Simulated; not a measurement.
**GeH− (singlet): one geometry, many settings at distance Ge1–H2 = 5.549 Å**

Aim: run GeH− (singlet) at one geometry under a spread of methods and options, and see what each costs and gives.

Computed with an electronic-structure code, Gaussian basis. Level: the settings change from run to run.

21 further runs of the same task are left out: 4 for a known fault of the program, 14 that didn't finish, 3 set aside as unsound or not needed.

### 1 The geometry

The geometry derives from a PBE0/def2-TZVPD stationary point (not a proven minimum). One bond is set to the value named and the two fragments are kept rigid. No spin-orbit coupling is included. The filled d shell of Ge may be among the frozen orbitals whatever the setting's name suggests; the logs give the count.

2 atoms, charge -1, spin multiplicity 1.

Atoms are counted from 1 here; the program's logs count them from 0.

No contacts short enough for the rule that draws bonds.

### 2 CCSDT(Q)/B on RHF/aug-cc-pVDZ

in.yaml

```yaml
crystal:
  periodic: [false, false, false]
  atoms:
    - {symbol: Ge, position_ang: [0.000000, 0.000000, 0.000000]}
    - {symbol: H, position_ang: [0.000000, 0.000000, 5.549000]}
basis:
  gaussian: {orbitals: aug-cc-pVDZ}
total_charge: -1
magnetization: {spin_polarized: false}
correlation: {method: ccsdt_q_b, electrons: outside_noble_gas, diis_vectors: 2}
scf: {lower_state_search: off}
```

Command:

```sh
> dft run in.yaml --threads 1 --pin off --events-out ev --progress --plain --max-ram 2393MiB
```

What it wrote:

```text
Functional definition: HF
  name "HF"
  cite "Fock, Z. Phys. 61, 126 (1930) doi:10.1007/BF01340294"
  parent pbe
  exchange = exact_x
  correlation = 0
these checks for a lower state are left out or cut short: stability, starts, cluster_reference, orbital_swaps, neighbouring_geometries, increment
768 factors; integrals over basis functions are off by at most 1.7e-7 eV
mean field evaluation 1: about -56479.9303 eV, gradient 1.7e1 eV
mean field evaluation 2: about -56479.9274 eV, gradient 1.7e1 eV
mean field evaluation 4: about -56482.1379 eV, gradient 1.0e1 eV
mean field evaluation 8: about -56483.3484 eV, gradient 3.1e-1 eV
mean field -56483.35237126 eV, -2075.7249138525 hartree, gradient 5.1e-6 eV, S^2 0.000000; 0 other end points of the search recorded, 0 dependent functions left out
14 core orbitals not correlated: weight in the atoms' cores, before any rotation towards them, 1.000 or more for the frozen orbitals, at most 0.000 for the correlated occupied ones
[... 1 line left out ...]
second order -2.11954544 eV of doubles, -0.00000000 eV of singles
[... 318 lines left out ...]
perturbative correction -0.66748160 eV, -0.0245294965 hartree
WARN: these amplitudes may be one of several solutions (largest doubles amplitude 1.20, level shift 0.00 eV)
Total energy: -56487.68290042 eV, -2075.8840578638 hartree
Checks for a lower state left out: stability, starts, cluster_reference, orbital_swaps, neighbouring_geometries, increment
```

It took 24 s on 1 thread of Arm Neoverse N1, shared host.

From the report: correlation -4.3305 eV; T1 0.420; largest double amplitude 1.20. The report flags that the cluster equations may have other roots.

### 3 CASSCF(4,2)/def2-mTZVP

in.yaml

```yaml
crystal:
  periodic: [false, false, false]
  atoms:
    - {symbol: Ge, position_ang: [0.000000, 0.000000, 0.000000]}
    - {symbol: H, position_ang: [0.000000, 0.000000, 5.549000]}
basis:
  gaussian: {orbitals: def2-mTZVP}
total_charge: -1
correlation: {active_space: {window: {electrons: 4, orbitals: 2}}}
accuracy: high
output: {forces: true}
```

Launched as before.

What it wrote:

```text
Functional definition: HF
  name "HF"
  cite "Fock, Z. Phys. 61, 126 (1930) doi:10.1007/BF01340294"
  parent pbe
  exchange = exact_x
  correlation = 0
540 factors; integrals over basis functions are off by at most 4.4e-9 eV
mean field evaluation 1: about -56482.3870 eV, gradient 1.5e1 eV
mean field evaluation 2: about -56482.3915 eV, gradient 1.5e1 eV
mean field evaluation 4: about -56483.4685 eV, gradient 1.5e0 eV
mean field evaluation 8: about -56483.4853 eV, gradient 4.9e-3 eV
mean field evaluation 16: about -56483.4853 eV, gradient 1.2e-8 eV
mean field evaluation 32: about -56483.1794 eV, gradient 2.3e-1 eV
mean field evaluation 64: about -56483.1297 eV, gradient 8.3e0 eV
mean field evaluation 96: about -56482.6952 eV, gradient 7.5e0 eV
mean field -56483.48530610 eV, -2075.7297991177 hartree, gradient 2.3e-8 eV, S^2 0.000000; 11 other end points of the search recorded, 0 dependent functions left out
reference -56483.48530610 eV, -2075.7297991177 hartree; 17, 17 occupied and 22, 22 virtual orbitals, 540 factors
state -56483.48530610 eV, -2075.7297991177 hartree
the calculation of the forces begins
Total energy: -56483.48530610 eV, -2075.7297991177 hartree
Atom 0 at     0.000000     0.000000     0.000000 Å, force     0.000000    -0.000000     0.133528 eV/Å
Atom 1 at     0.000000     0.000000     5.549000 Å, force    -0.000000     0.000000    -0.133528 eV/Å
Dipole moment:     0.000000     0.000000    -5.066810 e Å
```

Run time: 7.5 s. Hardware: 1 thread of Arm Neoverse N1, shared host.

From the report: 1 determinant; active occupations 2.00, 2.00. With so small a space the active step adds no correlation: the energy is the mean field's.

### 4 CCSDT/cc-pVTZ

in.yaml

```yaml
crystal:
  periodic: [false, false, false]
  atoms:
    - {symbol: Ge, position_ang: [0.000000, 0.000000, 0.000000]}
    - {symbol: H, position_ang: [0.000000, 0.000000, 5.549000]}
basis:
  gaussian: {orbitals: cc-pVTZ, fitting: {mean_field: def2-universal-jkfit}}
total_charge: -1
magnetization: {spin_polarized: false}
hamiltonian: {xc: {name: r2SCAN}}
correlation: {method: ccsdt, electrons: outside_noble_gas}
scf: {lower_state_search: off}
output: {forces: true}
```

Same command.

What it wrote:

```text
Functional definition: r2SCAN
  name "r2SCAN"
  cite "Furness, Kaplan, Ning, Perdew & Sun, J. Phys. Chem. Lett. 11, 8208 (2020) doi:10.1021/acs.jpclett.0c02405"
  cite "Furness, Kaplan, Ning, Perdew & Sun, J. Phys. Chem. Lett. 11, 9248 (2020) doi:10.1021/acs.jpclett.0c03077"
  parent r2scan
  parameter k0 = 0.174
  parameter k1 = 0.065
  parameter a1 = 4.9479
  exchange = r2scan_x(k0 = k0, k1 = k1, a1 = a1)
  correlation = r2scan_c
these checks for a lower state are left out or cut short: starts, cluster_reference, orbital_swaps, neighbouring_geometries, increment
284 factors; integrals over basis functions are off by at most 1.7e0 eV
mean field evaluation 1: about -56526.6437 eV, gradient 2.9e1 eV
mean field evaluation 2: about -56526.6461 eV, gradient 2.9e1 eV
mean field evaluation 4: about -56528.7446 eV, gradient 8.3e0 eV
mean field evaluation 8: about -56528.7448 eV, gradient 8.3e0 eV
mean field evaluation 16: about -56530.0009 eV, gradient 1.7e-6 eV
mean field -56530.00088317 eV, -2077.4392150455 hartree, gradient 1.7e-6 eV, S^2 0.000000; 0 other end points of the search recorded, 0 dependent functions left out; unrestricted orbitals would lower it
14 core orbitals not correlated: weight in the atoms' cores, before any rotation towards them, 1.000 or more for the frozen orbitals, at most 0.000 for the correlated occupied ones
reference -56483.63952678 eV, -2075.7354666233 hartree; 3, 3 occupied and 40, 40 virtual orbitals, 284 factors
second order -3.68241204 eV of doubles, -0.85515014 eV of singles
cycle   1  -3.55871395 eV  change   -3.9e-1 eV  update   1.4e-1
cycle   2  -4.07255428 eV  change   -5.1e-1 eV  update   7.6e-2
cycle   3  -4.12065317 eV  change   -4.8e-2 eV  update   6.1e-2
cycle   4  -4.26002997 eV  change   -1.4e-1 eV  update   4.0e-2
cycle   5  -4.40537733 eV  change   -1.5e-1 eV  update   4.2e-2
cycle   6  -4.49472491 eV  change   -8.9e-2 eV  update   3.8e-2
cycle   7  -4.59183263 eV  change   -9.7e-2 eV  update   3.0e-2
cycle   8  -4.75307550 eV  change   -1.6e-1 eV  update   2.6e-2
cycle   9  -4.69937176 eV  change    5.4e-2 eV  update   4.0e-2
cycle  10  -4.78850630 eV  change   -8.9e-2 eV  update   1.8e-2
cycle  11  -4.88485444 eV  change   -9.6e-2 eV  update   1.2e-2
cycle  12  -4.86584228 eV  change    1.9e-2 eV  update   1.8e-2
cycle  13  -4.88398546 eV  change   -1.8e-2 eV  update   8.3e-3
cycle  14  -4.88121109 eV  change    2.8e-3 eV  update   6.3e-3
cycle  15  -4.88554211 eV  change   -4.3e-3 eV  update   6.7e-3
cycle  16  -4.89852235 eV  change   -1.3e-2 eV  update   6.7e-3
cycle  17  -4.90502315 eV  change   -6.5e-3 eV  update   4.8e-3
cycle  18  -4.93689036 eV  change   -3.2e-2 eV  update   7.0e-3
cycle  19  -4.95794209 eV  change   -2.1e-2 eV  update   4.0e-3
cycle  20  -4.96485632 eV  change   -6.9e-3 eV  update   1.4e-3
cycle  21  -4.96207570 eV  change    2.8e-3 eV  update   7.5e-4
cycle  22  -4.96332072 eV  change   -1.2e-3 eV  update   2.8e-4
cycle  23  -4.96293497 eV  change    3.9e-4 eV  update   1.3e-4
cycle  24  -4.96274118 eV  change    1.9e-4 eV  update   5.5e-5
cycle  25  -4.96275825 eV  change   -1.7e-5 eV  update   2.9e-5
cycle  26  -4.96268527 eV  change    7.3e-5 eV  update   1.3e-5
cycle  27  -4.96266656 eV  change    1.9e-5 eV  update   4.9e-6
cycle  28  -4.96266459 eV  change    2.0e-6 eV  update   1.9e-6
cycle  29  -4.96266642 eV  change   -1.8e-6 eV  update   9.4e-7
cycle  30  -4.96266708 eV  change   -6.6e-7 eV  update   5.1e-7
cycle  31  -4.96266630 eV  change    7.8e-7 eV  update   3.9e-7
cycle  32  -4.96266639 eV  change   -8.3e-8 eV  update   3.0e-7
cycle  33  -4.96266635 eV  change    3.4e-8 eV  update   3.1e-7
cycle  34  -4.96266608 eV  change    2.7e-7 eV  update   2.2e-7
cycle  35  -4.96266659 eV  change   -5.1e-7 eV  update   1.6e-7
cycle  36  -4.96266648 eV  change    1.1e-7 eV  update   1.2e-7
cycle  37  -4.96266646 eV  change    1.8e-8 eV  update   1.1e-7
cycle  38  -4.96266649 eV  change   -2.9e-8 eV  update   1.1e-7
cycle  39  -4.96266648 eV  change    8.2e-9 eV  update   1.2e-7
cycle  40  -4.96266623 eV  change    2.5e-7 eV  update   1.2e-7
cycle  41  -4.96266557 eV  change    6.6e-7 eV  update   1.1e-7
cycle  42  -4.96266544 eV  change    1.2e-7 eV  update   4.4e-8
cycle  43  -4.96266546 eV  change   -1.7e-8 eV  update   2.1e-8
WARN: these amplitudes may be one of several solutions (largest doubles amplitude 0.96, level shift 4.27 eV)
the calculation of the forces begins
Total energy: -56488.60219224 eV, -2075.9178412151 hartree
Atom 0 at     0.000000     0.000000     0.000000 Å, force     0.000000     0.000000     0.066250 eV/Å
Atom 1 at     0.000000     0.000000     5.549000 Å, force     0.000000     0.000000    -0.066250 eV/Å
Dipole moment:    -0.000000     0.000000    -0.044181 e Å
Checks for a lower state left out: starts, cluster_reference, orbital_swaps, neighbouring_geometries, increment
```

Run time: 46 s. Hardware: 1 thread of Arm Neoverse N1, shared host.

From the report: correlation -4.9627 eV; T1 0.186; largest double amplitude 0.96. The orbitals are Kohn-Sham ones, so correlation energy and T1 don't compare with those on Hartree-Fock orbitals. The report flags that the cluster equations may have other roots.

### 5 MP2 on RHF/def2-TZVP

in.yaml

```yaml
crystal:
  periodic: [false, false, false]
  atoms:
    - {symbol: Ge, position_ang: [0.000000, 0.000000, 0.000000]}
    - {symbol: H, position_ang: [0.000000, 0.000000, 5.549000]}
basis:
  gaussian: {orbitals: def2-TZVP}
total_charge: -1
magnetization: {spin_polarized: false}
hamiltonian: {pseudopotentials: {relativity: none}}
correlation: {method: mp2, electrons: valence}
```

Same command.

What it wrote:

```text
Functional definition: HF
  name "HF"
  cite "Fock, Z. Phys. 61, 126 (1930) doi:10.1007/BF01340294"
  parent pbe
  exchange = exact_x
  correlation = 0
368 factors; integrals over basis functions are off by at most 2.1e-4 eV
mean field evaluation 1: about -56482.4252 eV, gradient 1.6e1 eV
mean field evaluation 2: about -56482.4252 eV, gradient 1.6e1 eV
mean field evaluation 4: about -56483.5536 eV, gradient 1.6e0 eV
mean field evaluation 8: about -56483.5600 eV, gradient 1.0e-1 eV
mean field evaluation 16: about -56482.8147 eV, gradient 9.4e0 eV
mean field evaluation 32: about -56483.2622 eV, gradient 2.5e-6 eV
mean field evaluation 64: about -56483.2100 eV, gradient 4.1e0 eV
mean field -56483.56052496 eV, -2075.7325633598 hartree, gradient 9.1e-7 eV, S^2 0.000000; 10 other end points of the search recorded, 0 dependent functions left out; unrestricted orbitals would lower it
mean field evaluation 96: about -56484.7385 eV, gradient 1.2e0 eV
unrestricted determinant -56485.82809467 eV, -2075.8158950095 hartree, S^2 2.0418
9 core orbitals not correlated: weight in the atoms' cores, before any rotation towards them, 1.000 or more for the frozen orbitals, at most 0.000 for the correlated occupied ones
reference -56483.56052496 eV, -2075.7325633598 hartree; 8, 8 occupied and 37, 37 virtual orbitals, 368 factors
second order -5.78303151 eV of doubles, -0.00000000 eV of singles
Total energy: -56489.34355647 eV, -2075.9450858480 hartree
```

Wall time 2.1 s (1 thread of Arm Neoverse N1, shared host).

[end of part 1 of 2]
